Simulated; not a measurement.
# CH₅AlGaNO: inputs that go wrong

3 inputs were typed for CH₅AlGaNO. Each is run as it stands; the log then has to tell whether the result can be used.

Computed with an electronic-structure code, Gaussian basis. Level: the settings change from run to run.

### 1 The relaxed structure

The structure was relaxed beforehand with PBE0-D4 in a triple-zeta def2 set.

10 atoms, charge 0, spin multiplicity 1.

Atoms are counted from 1 here; the program's logs count them from 0.

Bond lengths: N1–Ga2 1.808 Å, N1–H6 1.006 Å, N1–H7 1.006 Å, Ga2–C3 2.003 Å, Ga2–H8 1.557 Å, C3–O4 1.262 Å, C3–Al5 1.956 Å, O4–Al5 1.928 Å, Al5–H9 1.581 Å, Al5–H10 1.581 Å. Angles: Ga2–N1–H6 123.5°, Ga2–N1–H7 124.4°, H6–N1–H7 112.0°, N1–Ga2–C3 115.2°, N1–Ga2–H8 120.0°, C3–Ga2–H8 124.2°, Ga2–C3–O4 124.5°, Ga2–C3–Al5 165.7°, O4–C3–Al5 69.8°, C3–O4–Al5 72.3°, C3–Al5–O4 37.9°, C3–Al5–H9 116.8°, C3–Al5–H10 117.2°, O4–Al5–H9 112.1°, O4–Al5–H10 112.3°, H9–Al5–H10 125.9°.

### 2 Attempt 1

The input, in.yaml:

```yaml
crystal:
  periodic: [false, false, false]
  atoms:
    - {symbol: N, position_ang: [-0.383196, 1.172925, 2.144462]}
    - {symbol: Ga, position_ang: [-0.552028, -0.425999, 1.317038]}
    - {symbol: C, position_ang: [-0.049003, -0.440968, -0.621855]}
    - {symbol: O, position_ang: [-0.864745, -0.289459, -1.573120]}
    - {symbol: Al, position_ang: [0.888972, -0.528592, -2.336376]}
    - {symbol: H, position_ang: [-0.543303, 1.309009, 3.127961]}
    - {symbol: H, position_ang: [-0.175805, 2.036842, 1.673644]}
    - {symbol: H, position_ang: [-0.877646, -1.702800, 2.146935]}
    - {symbol: H, position_ang: [1.485953, 0.826243, -2.891036]}
    - {symbol: H, position_ang: [1.070811, -1.957202, -2.987652]}
basis:
  gaussian: {orbitals: def2-TZVP}
magnetization: {spin_polarized: true, initial_magnetization: 8}
hamiltonian: {xc: {name: SPW92}}
output: {forces: true}
```

Run with:

```sh
dft run in.yaml --threads 4 --pin off --events-out ev --progress --plain --max-ram 10444MiB
```

Log:

```text
Functional definition: SPW92
  name "SPW92"
  cite "Dirac, Proc. Camb. Phil. Soc. 26, 376 (1930) doi:10.1017/S0305004100016108"
  cite "Slater, Phys. Rev. 81, 385 (1951) doi:10.1103/PhysRev.81.385"
  cite "Perdew & Wang, Phys. Rev. B 45, 13244 (1992) doi:10.1103/PhysRevB.45.13244"
  exchange = slater_x
  correlation = pw_c
1333 factors; their error is unknown
mean field evaluation 1: about -63439.6057 eV, gradient 7.4e1 eV
mean field evaluation 2: about -63151.6850 eV, gradient 1.8e2 eV
mean field evaluation 4: about -63336.3396 eV, gradient 1.1e2 eV
mean field evaluation 8: about -63464.9528 eV, gradient 7.9e-2 eV
mean field evaluation 16: about -63463.6838 eV, gradient 4.2e0 eV
mean field evaluation 32: about -63461.2468 eV, gradient 1.1e1 eV
mean field evaluation 64: about -63463.9878 eV, gradient 8.7e-1 eV
mean field -63464.92792672 eV, -2332.2930832337 hartree, gradient 5.2e-5 eV, S^2 20.008136; 6 other end points of the search recorded, 0 dependent functions left out
the calculation of the forces begins
reference -63464.92797421 eV, -2332.2930849788 hartree; 39, 31 occupied and 169, 177 virtual orbitals, 1333 factors
Total energy: -63464.92797421 eV, -2332.2930849788 hartree
Atom 0 at    -0.383196     1.172925     2.144462 Å, force    -0.051954     1.617759     1.385447 eV/Å
Atom 1 at    -0.552028    -0.425999     1.317038 Å, force     0.455928    -0.687539    -3.225837 eV/Å
Atom 2 at    -0.049003    -0.440968    -0.621855 Å, force     0.802518    -0.953447     3.086406 eV/Å
Atom 3 at    -0.864745    -0.289459    -1.573120 Å, force    -1.806711     0.483723    -2.319941 eV/Å
Atom 4 at     0.888972    -0.528592    -2.336376 Å, force     0.295034    -0.115060     0.614328 eV/Å
Atom 5 at    -0.543303     1.309009     3.127961 Å, force    -0.238775     0.340960     2.149914 eV/Å
Atom 6 at    -0.175805     2.036842     1.673644 Å, force     0.612008     2.356613    -1.276498 eV/Å
Atom 7 at    -0.877646    -1.702800     2.146935 Å, force    -0.587074    -3.055942     1.179025 eV/Å
Atom 8 at     1.485953     0.826243    -2.891036 Å, force     0.362622     0.729984    -0.777104 eV/Å
Atom 9 at     1.070811    -1.957202    -2.987652 Å, force     0.156403    -0.717051    -0.815741 eV/Å
Dipole moment:     0.025164     0.162243     0.115045 e Å
```

It took 5.5 s on 4 threads of Arm Neoverse V2, shared host; peak memory 0.44 GiB.

Diagnosis: The run converged, but a converged run isn't a right one. The spin is set far too high for this molecule. It asks for 8 unpaired electrons; the ground state has 0. Its energy belongs to an excited spin state, not the ground state. To mend it, set initial_magnetization back to that of the ground state.

### 3 Attempt 2

The input, in.yaml:

```yaml
crystal:
  periodic: [false, false, false]
  atoms:
    - {symbol: N, position_ang: [-0.229918, 0.821047, 1.286677]}
    - {symbol: Ga, position_ang: [-0.386420, -0.298200, 0.921927]}
    - {symbol: C, position_ang: [-0.029402, -0.308677, -0.435298]}
    - {symbol: O, position_ang: [-0.605321, -0.202621, -0.943872]}
    - {symbol: Al, position_ang: [0.533383, -0.317155, -1.401826]}
    - {symbol: H, position_ang: [-0.325982, 0.785405, 2.189573]}
    - {symbol: H, position_ang: [-0.105483, 1.222105, 1.004186]}
    - {symbol: H, position_ang: [-0.614352, -1.021680, 1.288161]}
    - {symbol: H, position_ang: [1.040167, 0.578370, -2.023725]}
    - {symbol: H, position_ang: [0.642487, -1.174321, -2.091356]}
basis:
  gaussian: {orbitals: cc-pVTZ}
hamiltonian: {xc: {name: BHLYP}, dispersion: d3bj}
accuracy: high
scf: {lower_state_search: light}
output: {forces: true}
```

Launched as before.

Log:

```text
Functional definition: BHLYP
  name "BHLYP"
  cite "Becke, J. Chem. Phys. 98, 1372 (1993) doi:10.1063/1.464304"
  cite "Becke, Phys. Rev. A 38, 3098 (1988) doi:10.1103/PhysRevA.38.3098"
  cite "Lee, Yang & Parr, Phys. Rev. B 37, 785 (1988) doi:10.1103/PhysRevB.37.785"
  parameter a = 0.5
  exchange = (1 - a)*b88_x + a*exact_x
  correlation = lyp_c
3952 factors; integrals over basis functions are off by at most 4.4e-9 eV
mean field evaluation 1: about -63482.1881 eV, gradient 1.4e2 eV
mean field evaluation 2: about -63457.7447 eV, gradient 1.6e2 eV
mean field evaluation 4: about -63510.5835 eV, gradient 1.4e1 eV
mean field evaluation 8: about -63511.1227 eV, gradient 1.1e0 eV
mean field evaluation 16: about -63511.1436 eV, gradient 1.5e-2 eV
mean field evaluation 32: about -63511.1436 eV, gradient 3.5e-7 eV
mean field -63511.14364006 eV, -2333.9914793729 hartree, gradient 7.4e-8 eV, S^2 0.000000; 0 other end points of the search recorded, 0 dependent functions left out
the calculation of the forces begins
reference -63511.14366642 eV, -2333.9914803415 hartree; 35, 35 occupied and 202, 202 virtual orbitals, 3952 factors
Total energy: -63511.55074690 eV, -2334.0064402734 hartree
Atom 0 at    -0.229918     0.821047     1.286677 Å, force   -28.138822   -46.158540   109.558386 eV/Å
Atom 1 at    -0.386420    -0.298200     0.921927 Å, force    -0.783736   -28.491143   -18.808554 eV/Å
Atom 2 at    -0.029402    -0.308677    -0.435298 Å, force    94.219991   -25.288224   154.104108 eV/Å
Atom 3 at    -0.605321    -0.202621    -0.943872 Å, force  -167.141457    29.068349  -104.724948 eV/Å
Atom 4 at     0.533383    -0.317155    -1.401826 Å, force    74.265716     1.256870   -72.291028 eV/Å
Atom 5 at    -0.325982     0.785405     2.189573 Å, force    -0.301502     3.626732     5.364546 eV/Å
Atom 6 at    -0.105483     1.222105     1.004186 Å, force    39.994897   129.113925   -85.377396 eV/Å
Atom 7 at    -0.614352    -1.021680     1.288161 Å, force   -18.352917   -57.511646    28.921614 eV/Å
Atom 8 at     1.040167     0.578370    -2.023725 Å, force     4.471099     9.806472    -5.739196 eV/Å
Atom 9 at     0.642487    -1.174321    -2.091356 Å, force     1.766731   -15.422795   -11.007534 eV/Å
Dipole moment:    -0.454506     0.272908     0.876947 e Å
```

Run time: 23 s. Hardware: 4 threads of Arm Neoverse V2, shared host; peak memory 1.7 GiB.

What is wrong: It ended without an error, which proves nothing about the input. The geometry is squeezed well below its size. The shortest distance is 0.51 Å (N1–H7), against 1.01 Å in the relaxed molecule. Its energy is no property of the relaxed molecule. Cure: use the relaxed coordinates.

### 4 Attempt 3

The input, in.yaml:

```yaml
crystal:
  periodic: [false, false, false]
  atoms:
    - {symbol: N, position_ang: [-0.268237, 0.703755, 1.501124]}
    - {symbol: Ga, position_ang: [-0.331217, -0.255600, 0.921927]}
    - {symbol: C, position_ang: [-0.034302, -0.308677, -0.435298]}
    - {symbol: O, position_ang: [-0.518847, -0.202621, -0.943872]}
    - {symbol: Al, position_ang: [0.622281, -0.370014, -1.635464]}
    - {symbol: H, position_ang: [-0.380312, 0.785405, 2.189573]}
    - {symbol: H, position_ang: [-0.123064, 1.222105, 1.171550]}
    - {symbol: H, position_ang: [-0.614352, -1.191960, 1.502854]}
    - {symbol: H, position_ang: [0.891572, 0.495746, -2.023725]}
    - {symbol: H, position_ang: [0.642487, -1.174321, -1.792591]}
basis:
  gaussian: {orbitals: def2-TZVP}
hamiltonian: {xc: {name: B2GP-PLYP}}
accuracy: high
output: {forces: true}
```

Same command.

Log:

```text
Functional definition: B2GP-PLYP
  name "B2GP-PLYP"
  cite "Karton, Tarnopolsky, Lamère, Schatz & Martin, J. Phys. Chem. A 112, 12868 (2008) doi:10.1021/jp801805p"
  cite "Becke, Phys. Rev. A 38, 3098 (1988) doi:10.1103/PhysRevA.38.3098"
  cite "Lee, Yang & Parr, Phys. Rev. B 37, 785 (1988) doi:10.1103/PhysRevB.37.785"
  parameter a = 0.65
  parameter c = 0.36
  exchange = (1 - a)*b88_x + a*exact_x
  correlation = (1 - c)*lyp_c + c*(mp2_os + mp2_ss)
3517 factors; integrals over basis functions are off by at most 4.4e-9 eV
mean field evaluation 1: about -63459.2181 eV, gradient 1.3e2 eV
mean field evaluation 2: about -63459.5344 eV, gradient 1.3e2 eV
mean field evaluation 4: about -63481.2881 eV, gradient 1.6e1 eV
mean field evaluation 8: about -63481.8474 eV, gradient 7.9e-1 eV
mean field evaluation 16: about -63481.8660 eV, gradient 8.6e-3 eV
mean field evaluation 32: about -63481.8660 eV, gradient 6.5e-7 eV
mean field -63481.86602117 eV, -2332.9155467238 hartree, gradient 6.3e-8 eV, S^2 0.000000; 0 other end points of the search recorded, 0 dependent functions left out
17 core orbitals not correlated: weight in the atoms' cores, before any rotation towards them, 0.994 or more for the frozen orbitals, at most 0.005 for the correlated occupied ones
reference -63481.86603927 eV, -2332.9155473888 hartree; 18, 18 occupied and 173, 173 virtual orbitals, 3517 factors
second order -28.95956020 eV of doubles, -0.00000000 eV of singles
the calculation of the forces begins
Total energy: -63492.29148094 eV, -2333.2986753037 hartree
Atom 0 at    -0.268237     0.703755     1.501124 Å, force    -2.921930    39.529519    53.742746 eV/Å
Atom 1 at    -0.331217    -0.255600     0.921927 Å, force    -7.397089   -87.336557   -29.699686 eV/Å
Atom 2 at    -0.034302    -0.308677    -0.435298 Å, force   173.990355   -40.160567   185.785031 eV/Å
Atom 3 at    -0.518847    -0.202621    -0.943872 Å, force  -204.920406    43.803044  -186.810637 eV/Å
Atom 4 at     0.622281    -0.370014    -1.635464 Å, force    25.350523    28.908948   -12.719989 eV/Å
Atom 5 at    -0.380312     0.785405     2.189573 Å, force    -6.201375     6.767871    39.380145 eV/Å
Atom 6 at    -0.123064     1.222105     1.171550 Å, force    15.800311    57.602180   -32.008832 eV/Å
Atom 7 at    -0.614352    -1.191960     1.502854 Å, force    -4.533368   -15.147145     8.553941 eV/Å
Atom 8 at     0.891572     0.495746    -2.023725 Å, force     8.590808    27.916594   -12.801082 eV/Å
Atom 9 at     0.642487    -1.174321    -1.792591 Å, force     2.242170   -61.883888   -13.421636 eV/Å
Dipole moment:    -0.640668     0.478715     0.758037 e Å
```

It took 43 s on 4 threads of Arm Neoverse V2, shared host; peak memory 1.4 GiB.

What is wrong: It ended without an error, which proves nothing about the input. The geometry is squeezed well below its size. The shortest distance is 0.63 Å (N1–H7), against 1.01 Å in the relaxed molecule. Its energy is no property of the relaxed molecule. Cure: use the relaxed coordinates.

### 5 How the tries ended

| attempt | level | ended | cause | time |
| --- | --- | --- | --- | --- |
| 1 | SPW92/def2-TZVP | converged | the spin is set far too high for this molecule | 5.5 s |
| 2 | BHLYP/cc-pVTZ | converged | the geometry is squeezed well below its size | 23 s |
| 3 | B2GP-PLYP/def2-TZVP | converged | the geometry is squeezed well below its size | 43 s |

In words: 3 converged. The dangerous case is the input that converges on a wrong geometry, charge, spin, basis or grid: often only a look at the input shows it.
